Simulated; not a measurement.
# YPb3: response to strain

YPb3 is deformed so: equal xx and yy strain of -2 %. What stress and forces result, by LAPW, PAW and all-electron datasets made for the crystal?

Method: DFT PBEsol, scalar-relativistic.

## Step 1: The starting structure

It takes space group Pm-3m (No. 221, cubic). The conventional cell has a = 4.823 Å, b = 4.823 Å, c = 4.823 Å, α = 90.00°, β = 90.00°, γ = 90.00°. Y (site symmetry m-3m) has 12 Pb at 3.41 Å in its first shell of neighbours. Pb (site symmetry 4/mmm) is surrounded by 4 Y at 3.41 Å and 8 Pb at 3.41 Å.

Coordinates:

```cif
data_structure
_symmetry_space_group_name_H-M 'Pm-3m'
_symmetry_Int_Tables_number 221
_cell_length_a 4.8230
_cell_length_b 4.8230
_cell_length_c 4.8230
_cell_angle_alpha 90.000
_cell_angle_beta 90.000
_cell_angle_gamma 90.000
_cell_volume 112.19
loop_
_atom_site_label
_atom_site_type_symbol
_atom_site_symmetry_multiplicity
_atom_site_Wyckoff_symbol
_atom_site_fract_x
_atom_site_fract_y
_atom_site_fract_z
_atom_site_occupancy
Y1 Y 1 a 0.00000 0.00000 0.00000 1
Pb1 Pb 3 c 0.00000 0.50000 0.50000 1
```

The file gives the conventional cell by its symmetry; the runs use the cell typed in the input.

Atoms are numbered in the order of the input: Y1, Pb2, Pb3, Pb4.

## Step 2: The deformed structure

Space group Pm-3m before, P4/mmm after.

## Step 3: Full-potential LAPW

input.yaml reads:

```yaml
crystal:
  lattice:
    - [4.72654, 0.0, 0.0]
    - [0.0, 4.72654, 0.0]
    - [0.0, 0.0, 4.823]
  atoms:
    - { symbol: "Y", position: [0.0, 0.0, 0.0] }
    - { symbol: Pb, position: [0.0, 0.5, 0.5] }
    - { symbol: Pb, position: [0.5, 0.0, 0.5] }
    - { symbol: Pb, position: [0.5, 0.5, 0.0] }
kpoints:
  mp_grid: { grid: [8, 8, 8] }
  band_path:
    path:
      - [0.0, 0.0, 0.0]
      - [0.0, 0.5, 0.0]
      - [0.5, 0.5, 0.0]
      - [0.0, 0.0, 0.0]
      - [0.0, 0.0, 0.5]
      - [0.0, 0.5, 0.5]
      - [0.5, 0.5, 0.5]
      - [0.0, 0.0, 0.5]
      - [0.0, 0.5, 0.0]
    npoints: 5
scf:
  occupations: { method: fermi_dirac, width: 0.08 }
hamiltonian:
  xc: pbesol
  pseudopotentials: { kind: all_electron, lapw: { basis_error: 0.0005 } }
output:
  forces: true
  stress: true
  eigenvalues: true
```

The run is started by

```console
$ dft run input.yaml --threads 1 --pin off --max-ram 4096MiB --backend cpu --events-out ev --progress --plain --runs-dir out
```

Standard output:

```text
LAPW: plane waves up to 7.018 Å⁻¹, error target 5.0e-4 eV per atom; small_component_spin mean_spin; Y in spheres of 1.671 Å, 21 of its electrons in bands, Dirac shells []; Pb in spheres of 1.671 Å, 36 of its electrons in bands, Dirac shells []
Engine: dft
Pseudopotentials: kind: all_electron
Pseudopotential: Y, LAPW, valence charge 21, Koelling and Harmon's equation, gaussian nucleus
Pseudopotential: Pb, LAPW, valence charge 36, Koelling and Harmon's equation, gaussian nucleus
Functional definition: PBEsol
  exchange = pbesol_x
  correlation = pbesol_c
Crystal: 4 atoms, lattice volume = 107.747 Å³
Basis set: ecut = 187.65355190355345 eV, 619 PW (Γ), exchange–correlation at level 2
Bands: 78, of which v1, the nominal top of the filled ones, is band 65 counted from 1 (64 counted from 0)
Symmetry: 16 space group operations
Space group: P4/mmm (ITA 123), of the structure as read, at distance tolerance 4.8e-5 Å
k-points: 75 of 512
Non-local potential: Y, projectors of the file, none
Non-local potential: Pb, projectors of the file, none
Initial density: superposition of atomic densities (chi_scale 0.1, normalization cell, long waves kept (reshape's long-wave potential 0.00 eV rms))
Initial wavefunctions: plane waves of lowest kinetic energy (no species holds an atomic orbital)
Functional: x = pbesol(κ = 0.804, μ = 0.12345679012345678), c = pbesol(β = 0.046)
iter 1 solved again at ethr=1.03e-4 eV; its pass at ethr=1.00e-1 eV (dr2=1.33e-1 eV) is discarded
SCF iter   1: F=—  HF=-1795812.753958 eV  |F-HF|=—  |Δ(HF+E_count)|=         —  Δρ=8.46e-3  dr2=1.34e-1  ethr=1.03e-4  ⟨swp⟩=3.0  Hψ=36358  notcnv=0
preconditioner: auto → Kerker (q_TF=auto, 2.811 Å⁻¹)  [metal: Δε(μ)=0.004 eV  Ē_g=18.299 eV  σ=0.080 eV  W_gap=0.01  n_scr=32 (ndim 8)  ℏωp=25.5 eV  f_vac=0.000  D(μ)=2.13/eV (n_scr^D=18)]
SCF iter   2: F=—  HF=-1795812.625802 eV  |F-HF|=—  |Δ(HF+E_count)|=   1.28e-1  Δρ=5.97e-3  dr2=7.40e-2  ethr=1.03e-4  ⟨swp⟩=2.0  Hψ=17520  notcnv=0
SCF iter   3: F=—  HF=-1795812.608815 eV  |F-HF|=—  |Δ(HF+E_count)|=   1.70e-2  Δρ=3.90e-3  dr2=3.50e-2  ethr=5.73e-5  ⟨swp⟩=2.0  Hψ=17513  notcnv=0
SCF iter   4: F=—  HF=-1795812.603345 eV  |F-HF|=—  |Δ(HF+E_count)|=         —  Δρ=2.13e-3  dr2=1.15e-2  ethr=2.71e-5  ⟨swp⟩=2.0  Hψ=17247  notcnv=0
the basis was enlarged: its passes take 345.0 KiB over the memory plan, 1 of 1 planned eigensolver slots
iter 5 solved again at ethr=6.75e-7 eV; its pass at ethr=8.89e-6 eV (dr2=8.70e-4 eV) is discarded
SCF iter   5: F=—  HF=-1795812.601227 eV  |F-HF|=—  |Δ(HF+E_count)|=   2.12e-3  Δρ=6.17e-4  dr2=8.70e-4  ethr=6.75e-7  ⟨swp⟩=2.0  Hψ=29336  notcnv=0
SCF iter   6: F=—  HF=-1795812.601038 eV  |F-HF|=—  |Δ(HF+E_count)|=   1.89e-4  Δρ=2.80e-4  dr2=1.58e-4  ethr=6.75e-7  ⟨swp⟩=2.0  Hψ=17507  notcnv=0
SCF iter   7: F=—  HF=-1795812.601006 eV  |F-HF|=—  |Δ(HF+E_count)|=   3.19e-5  Δρ=1.74e-4  dr2=4.99e-5  ethr=1.22e-7  ⟨swp⟩=2.0  Hψ=17508  notcnv=0  defer=1
SCF iter   8: F=—  HF=-1795812.601016 eV  |F-HF|=—  |Δ(HF+E_count)|=   1.03e-5  Δρ=6.68e-5  dr2=1.94e-5  ethr=3.87e-8  ⟨swp⟩=2.1  Hψ=17513  notcnv=0
SCF iter   9: F=—  HF=-1795812.601011 eV  |F-HF|=—  |Δ(HF+E_count)|=   5.53e-6  Δρ=2.28e-5  dr2=1.81e-6  ethr=1.51e-8  ⟨swp⟩=2.0  Hψ=17506  notcnv=0
SCF iter  10: F=—  HF=-1795812.601011 eV  |F-HF|=—  |Δ(HF+E_count)|=   1.98e-7  Δρ=1.25e-5  dr2=5.18e-7  ethr=1.40e-9  ⟨swp⟩=2.0  Hψ=17508  notcnv=0
SCF iter  11: F=—  HF=-1795812.601011 eV  |F-HF|=—  |Δ(HF+E_count)|=   8.27e-8  Δρ=6.04e-6  dr2=1.14e-7  ethr=4.01e-10  ⟨swp⟩=2.0  Hψ=17507  notcnv=0
SCF iter  12: F=-1795812.601010 eV  HF=-1795812.601010 eV  |F-HF|=1.91e-8  |Δ(HF+E_count)|=   1.32e-7  Δρ=2.79e-6  dr2=1.48e-8  ethr=8.84e-11  ⟨swp⟩=2.0  Hψ=17507  notcnv=0
SCF 1 converged in 12 iterations: F = -1795812.601010 eV  dr2 = 1.48e-8
NSCF: frozen V_eff on 41 k-points
SCF converged after 12 iterations
Free energy (F): -1795812.601010 eV
Harris-Foulkes:  -1795812.601010 eV  (|F-HF|=1.91e-8)
Internal energy: -1795812.558270 eV  (E = F + TS)
E sigma→0 (E₀):  -1795812.579640 eV
Entropy (-TS):   -0.042740 eV (-10.685 meV/atom)
Fermi energy:    17.026422 eV
--- Per-component energies (eV) ---
  E_band       = -7782.095218
  E_kinetic    = 2059135.794069
  E_xc         = -34217.529720
  E_electrostatic = -3820730.822619  (all electrons and nuclei)
  E_smearing   = -0.042740  (= −TS)
  E_closure    = 0.000000  (closes the sum)
  E_atoms      = -1795794.316442  (free atoms, spherical and without spin; not in F)
  Σ components = -1795812.601010   (vs F -1795812.601010, Δ=0.00e0)
  Basis errors (estimates in eV, not in F): energy 9.8e-5 per atom: plane waves 7.7e-5 (3.9e-5 summed), levels above the bands 5.5e-47, relativity 6.4e-9, radial functions 2.0e-5, core shells 5.1e-7; eigenvalues (radial functions only) 1.1e-6; not estimated: angular momenta, meshes, grids; target (lapw.basis_error) 5.0e-4; muffin-tin radii Y 1.671 Å, Pb 1.671 Å
--- Forces (eV/Å), atoms counted from 1 ---
  atom   1  Y      0.00000000    -0.00000000     0.00000000
  atom   2  Pb    -0.00000000     0.00000000     0.00000000
  atom   3  Pb    -0.00000000     0.00000000     0.00000000
  atom   4  Pb    -0.00000000    -0.00000000     0.00000000
  max |Σ_I F_I| component: 8.38e-31 eV/Å
--- Stress (GPa, compression-positive) ---
        1.979773       0.000000       0.000000
        0.000000       1.979773       0.000000
        0.000000       0.000000       1.714700
  P = ⅓ Tr σ = 1.8914 GPa (18.914 kbar)
--- Band table (eV; the first three rows and the last of 75) ---
  k-point 0: bands = ["-129.4909", "-129.4893", "-129.4865", "-129.4865", "-129.4843", "-122.5848", "-122.5847", "-122.5803", "-111.6424", "-111.6424", "-111.6397", "-111.6385", "-111.6385", "-111.6380", "-111.6380", "-111.6351", "-111.6351", "-111.6286", "-111.6286", "-111.6257", "-111.6257", "-111.6243", "-111.6212", "-111.6134", "-111.6134", "-111.6133", "-111.6133", "-111.6071", "-111.6071", "-64.3924", "-64.3924", "-64.3900", "-64.3553", "-64.3553", "-64.3537", "-64.3533", "-64.3488", "-64.3488", "-26.3166", "-6.3480", "-6.3400", "-6.3400", "-0.2162", "-0.1939", "-0.1939", "-0.1886", "-0.0119", "0.0031", "0.1256", "0.1315", "0.1315", "0.2026", "0.2185", "0.3644", "0.3854", "0.3854", "0.4035", "5.1401", "10.1532", "10.3556", "13.9267", "14.1085", "14.1085", "18.4024", "18.4280", "18.4280", "18.4865", "18.5663", "18.6689", "19.0084", "19.0395", "19.0395", "21.6187", "21.7020", "21.7020", "25.6650", "26.5626", "26.5626"]
  k-point 1: bands = ["-129.4909", "-129.4893", "-129.4865", "-129.4865", "-129.4843", "-122.5848", "-122.5847", "-122.5803", "-111.6424", "-111.6424", "-111.6397", "-111.6385", "-111.6385", "-111.6380", "-111.6380", "-111.6351", "-111.6351", "-111.6286", "-111.6286", "-111.6257", "-111.6257", "-111.6243", "-111.6212", "-111.6134", "-111.6134", "-111.6133", "-111.6133", "-111.6071", "-111.6071", "-64.3924", "-64.3924", "-64.3900", "-64.3553", "-64.3553", "-64.3537", "-64.3533", "-64.3488", "-64.3488", "-26.3166", "-6.3521", "-6.3406", "-6.3406", "-0.2129", "-0.1744", "-0.1743", "-0.1743", "-0.0084", "0.0161", "0.1223", "0.1335", "0.1335", "0.1919", "0.2187", "0.3536", "0.3624", "0.3624", "0.4035", "5.2468", "9.7419", "10.3967", "14.1633", "14.1633", "14.2807", "17.3353", "17.8905", "17.8905", "18.4882", "18.6471", "18.9951", "19.7135", "19.7135", "20.2061", "21.0018", "21.4788", "21.4788", "25.8932", "26.0118", "26.6391"]
  k-point 2: bands = ["-129.4909", "-129.4893", "-129.4865", "-129.4865", "-129.4843", "-122.5848", "-122.5847", "-122.5803", "-111.6424", "-111.6424", "-111.6397", "-111.6385", "-111.6385", "-111.6380", "-111.6380", "-111.6351", "-111.6351", "-111.6286", "-111.6286", "-111.6257", "-111.6257", "-111.6243", "-111.6212", "-111.6134", "-111.6134", "-111.6133", "-111.6133", "-111.6071", "-111.6071", "-64.3924", "-64.3924", "-64.3900", "-64.3552", "-64.3552", "-64.3537", "-64.3533", "-64.3488", "-64.3488", "-26.3164", "-6.3621", "-6.3419", "-6.3419", "-0.2047", "-0.1357", "-0.1183", "-0.1183", "0.0004", "0.0518", "0.1140", "0.1374", "0.1374", "0.1611", "0.2189", "0.2988", "0.2988", "0.3237", "0.4036", "5.5594", "8.8655", "10.5038", "14.2977", "14.2977", "15.0184", "16.2652", "17.3622", "17.3622", "18.4923", "18.7277", "19.8487", "20.0637", "20.1886", "20.1886", "21.5176", "21.5176", "21.5925", "25.1890", "25.3403", "27.2842"]
  k-point 74: bands = ["-129.4909", "-129.4893", "-129.4865", "-129.4865", "-129.4843", "-122.5848", "-122.5848", "-122.5803", "-111.6424", "-111.6424", "-111.6397", "-111.6385", "-111.6385", "-111.6380", "-111.6380", "-111.6351", "-111.6351", "-111.6286", "-111.6286", "-111.6257", "-111.6257", "-111.6243", "-111.6212", "-111.6134", "-111.6134", "-111.6133", "-111.6133", "-111.6071", "-111.6071", "-64.3952", "-64.3904", "-64.3889", "-64.3572", "-64.3541", "-64.3541", "-64.3534", "-64.3483", "-64.3483", "-26.3153", "-6.3610", "-6.3576", "-6.3576", "-0.0914", "-0.0822", "-0.0822", "-0.0654", "-0.0247", "-0.0247", "-0.0020", "0.1540", "0.1540", "0.1625", "0.1763", "0.1862", "0.3537", "0.3622", "0.3622", "8.5009", "8.5263", "8.5263", "12.1354", "13.3653", "13.4443", "13.4443", "17.9930", "19.2218", "19.3020", "19.7323", "19.7323", "19.8426", "23.0110", "23.0110", "23.0582", "23.3150", "23.4512", "25.9446", "25.9446", "26.0291"]
```

Wall time 2.5 min (1 thread of Intel Xeon Platinum 8259CL at 2.50GHz (Skylake/Cascade Lake), shared host); peak memory 1.1 GiB.

This run gives: pressure 1.89 GPa; no gap.

## Step 4: PAW on the default files

input.yaml reads:

```yaml
crystal:
  lattice:
    - [4.72654, 0.0, 0.0]
    - [0.0, 4.72654, 0.0]
    - [0.0, 0.0, 4.823]
  atoms:
    - { symbol: "Y", position: [0.0, 0.0, 0.0] }
    - { symbol: Pb, position: [0.0, 0.5, 0.5] }
    - { symbol: Pb, position: [0.5, 0.0, 0.5] }
    - { symbol: Pb, position: [0.5, 0.5, 0.0] }
kpoints:
  mp_grid: { grid: [8, 8, 8] }
scf:
  occupations: { method: fermi_dirac, width: 0.08 }
hamiltonian:
  xc: pbesol
  pseudopotentials: { kind: paw }
output:
  forces: true
  stress: true
  eigenvalues: true
  efg: { contact_densities: true }
```

The run is started by

```console
$ dft run input.yaml --threads 1 --pin off --max-ram 4096MiB --backend cpu --events-out ev --progress --plain --runs-dir out
```

Standard output:

```text
Y, Pb: output.efg is read without spin–orbit coupling, which moves field gradients at and beside such atoms by some per cent and up to a factor of two; PAW files take it under magnetization.noncollinear and magnetization.spin_orbit
Engine: dft
Pseudopotentials: kind: paw
Pseudopotential: Y, paw, valence charge 11, recommended cutoff 420 eV (normal)
Pseudopotential: Pb, paw, valence charge 14, recommended cutoff 420 eV (normal)
Functional definition: PBEsol
  exchange = pbesol_x
  correlation = pbesol_c
Crystal: 4 atoms, lattice volume = 107.747 Å³
Basis set: ecut = 420 eV, 2105 PW (Γ), exchange–correlation on 64×64×72 points (8 copies of the dense FFT grid, shifted against one another)
Bands: 32, of which v1, the nominal top of the filled ones, is band 27 counted from 1 (26 counted from 0)
Symmetry: 16 space group operations
Space group: P4/mmm (ITA 123), of the structure as read, at distance tolerance 4.8e-5 Å
k-points: 75 of 512
Non-local potential: Y, projectors of the file, l = 0: 3, l = 1: 2, l = 2: 2, l = 3: 1
Non-local potential: Pb, projectors of the file, l = 0: 2, l = 1: 2, l = 2: 2, l = 3: 2
PAW form: soft (Blöchl's): semilocal exchange-correlation on the pseudo side does not see the compensation charge
PAW frozen core: Y, regenerated for the run's functional, and the local potential with it (the file was generated under x = pbe(κ = 0.804, μ = 0.2195149727645171), c = pbe(β = 0.06672455060314922))
PAW frozen core: Pb, regenerated for the run's functional, and the local potential with it (the file was generated under x = pbe(κ = 0.804, μ = 0.2195149727645171), c = pbe(β = 0.06672455060314922))
PAW one-centre angular grid: Y, 590 points (default); XC on 64 Gauss nodes
PAW one-centre angular grid: Pb, 590 points (default); XC on 64 Gauss nodes
Initial density: superposition of atomic densities (neutral atoms: chi_scale 0, normalization atom), corrected by the library's trained network
Initial wavefunctions: pseudopotential atomic-orbital guess
Functional: x = pbesol(κ = 0.804, μ = 0.12345679012345678), c = pbesol(β = 0.046)
SCF iter   1: F=—  HF=-39061.281738 eV  |F-HF|=—  |Δ(HF+E_count)|=         —  Δρ=2.96e-3  dr2=1.25e-2  ethr=1.77e-3  ⟨swp⟩=7.1  Hψ=10686  notcnv=0
preconditioner: auto → Kerker (q_TF=auto, 2.424 Å⁻¹)  [metal: Δε(μ)=0.013 eV  Ē_g=15.907 eV  σ=0.080 eV  W_gap=0.04  n_scr=26 (ndim 8)  ℏωp=25.5 eV  f_vac=0.000  D(μ)=2.00/eV (n_scr^D=6)]
SCF iter   2: F=—  HF=-39061.281310 eV  |F-HF|=—  |Δ(HF+E_count)|=   4.27e-4  Δρ=1.65e-3  dr2=4.36e-3  ethr=2.36e-5  ⟨swp⟩=2.5  Hψ=4746  notcnv=0
SCF iter   3: F=—  HF=-39061.280040 eV  |F-HF|=—  |Δ(HF+E_count)|=   1.27e-3  Δρ=2.30e-4  dr2=7.83e-5  ethr=8.22e-6  ⟨swp⟩=3.0  Hψ=4485  notcnv=0
SCF iter   4: F=—  HF=-39061.280041 eV  |F-HF|=—  |Δ(HF+E_count)|=   3.38e-7  Δρ=8.10e-5  dr2=1.45e-5  ethr=1.48e-7  ⟨swp⟩=3.0  Hψ=4457  notcnv=0
SCF iter   5: F=—  HF=-39061.280038 eV  |F-HF|=—  |Δ(HF+E_count)|=   3.12e-6  Δρ=2.14e-5  dr2=1.26e-6  ethr=2.74e-8  ⟨swp⟩=2.7  Hψ=4028  notcnv=0
SCF iter   6: F=-39061.280037 eV  HF=-39061.280037 eV  |F-HF|=1.90e-8  |Δ(HF+E_count)|=   2.55e-7  Δρ=6.27e-6  dr2=5.49e-8  ethr=1.89e-10  ⟨swp⟩=5.0  Hψ=11660  notcnv=0
SCF 1 converged in 6 iterations: F = -39061.280037 eV  dr2 = 5.49e-8
SCF converged after 6 iterations
Free energy (F): -39061.280037 eV
Harris-Foulkes:  -39061.280037 eV  (|F-HF|=1.90e-8)
Internal energy: -39061.237306 eV  (E = F + TS)
E sigma→0 (E₀):  -39061.258672 eV
Entropy (-TS):   -0.042731 eV (-10.683 meV/atom)
Fermi energy:    12.608506 eV
--- Per-component energies (eV) ---
  E_band       = -138.872816
  E_kinetic    = 1180.725313
  E_local      = -3398.669426  (includes V_loc(G=0)·N_el)
  E_nonlocal   = 1106.435497
  E_hartree    = 1320.832040
  E_xc         = -831.023382
  E_vxc        = -599.863055  (∫ρ·V_xc dr)
  E_paw        = -33545.281493  (= ΣΔE_a)
  E_vpaw       = -1069.171603  (= ΣTr[D̂ρ^β])
  E_aug_tail   = 0.000142  (compensation charges beyond the density's cutoff)
  E_ewald      = -4894.591120
  E_core_change = 0.335123  (= ΣΔE_core)
  E_smearing   = -0.042731  (= −TS)
  E_closure    = 0.000000  (closes the sum)
  Σ components = -39061.280037   (vs F -39061.280037, Δ=0.00e0)
--- Forces (eV/Å), atoms counted from 1 ---
  atom   1  Y     -0.00000000     0.00000000     0.00000000
  atom   2  Pb     0.00000000     0.00000000     0.00000000
  atom   3  Pb    -0.00000000     0.00000000     0.00000000
  atom   4  Pb     0.00000000    -0.00000000     0.00000000
  max |Σ_I F_I| component: 4.63e-29 eV/Å
--- Stress (GPa, compression-positive) ---
        1.972267       0.000000       0.000000
        0.000000       1.972267       0.000000
        0.000000       0.000000       1.706907
  P = ⅓ Tr σ = 1.8838 GPa (18.838 kbar)
--- PAW observables at the nuclei: V_zz in 10²¹ V/m², potentials from the cell's mean, atoms counted from 1 ---
  atom   1  Y  V_zz =    +0.310233   η = 0.0000   by run symmetry: allowed
            electrostatic potential = -5719.720941 V   contact ρ = 443147.323173 e/Å³
  atom   2  Pb V_zz =   +30.857539   η = 0.0406   by run symmetry: allowed
            electrostatic potential = -17483.550703 V   contact ρ = 16511580.597283 e/Å³
  atom   3  Pb V_zz =   +30.857539   η = 0.0406   by run symmetry: allowed
            electrostatic potential = -17483.550703 V   contact ρ = 16511580.597283 e/Å³
  atom   4  Pb V_zz =   +35.191722   η = 0.0000   by run symmetry: allowed
            electrostatic potential = -17483.555526 V   contact ρ = 16511577.212409 e/Å³
--- Band table (eV; the first three rows and the last of 75) ---
  k-point 0: bands = ["-30.7343", "-10.7670", "-10.7590", "-10.7590", "-4.6326", "-4.6101", "-4.6101", "-4.6066", "-4.4249", "-4.4096", "-4.2870", "-4.2815", "-4.2815", "-4.2151", "-4.1992", "-4.0481", "-4.0310", "-4.0310", "-4.0130", "0.7224", "5.7356", "5.9379", "9.5088", "9.6906", "9.6906", "13.9837", "14.0101", "14.0101", "14.0687", "14.1478", "14.2509", "14.5915"]
  k-point 1: bands = ["-30.7342", "-10.7712", "-10.7596", "-10.7596", "-4.6294", "-4.5924", "-4.5905", "-4.5905", "-4.4213", "-4.3966", "-4.2903", "-4.2795", "-4.2795", "-4.2259", "-4.1990", "-4.0588", "-4.0540", "-4.0540", "-4.0130", "0.8291", "5.3244", "5.9790", "9.7454", "9.7454", "9.8627", "12.9176", "13.4731", "13.4731", "14.0704", "14.2283", "14.5770", "15.2960"]
  k-point 2: bands = ["-30.7341", "-10.7811", "-10.7609", "-10.7609", "-4.6213", "-4.5537", "-4.5344", "-4.5344", "-4.4125", "-4.3608", "-4.2985", "-4.2757", "-4.2757", "-4.2567", "-4.1988", "-4.1176", "-4.1176", "-4.0888", "-4.0130", "1.1417", "4.4479", "6.0860", "9.8799", "9.8799", "10.6003", "11.8478", "12.9448", "12.9448", "14.0745", "14.3091", "15.4297", "15.6455"]
  k-point 74: bands = ["-30.7329", "-10.7800", "-10.7766", "-10.7766", "-4.5084", "-4.4992", "-4.4992", "-4.4781", "-4.4394", "-4.4394", "-4.4164", "-4.2635", "-4.2635", "-4.2550", "-4.2361", "-4.2264", "-4.0608", "-4.0524", "-4.0524", "4.0836", "4.1089", "4.1089", "7.7166", "8.9478", "9.0269", "9.0269", "13.5763", "14.8034", "14.8836", "15.3130", "15.3130", "15.4232"]
```

It took 16 s on 1 thread of Intel Xeon Platinum 8259CL at 2.50GHz (Skylake/Cascade Lake), shared host; peak memory 0.61 GiB.

In short: pressure 1.88 GPa; no gap; Vzz Y1 0.31 (η = 0.00), Pb2 30.9 (η = 0.04), Pb4 35.2 (η = 0.00) (10²¹ V/m²).

(Part 1 of 2 ends here.)
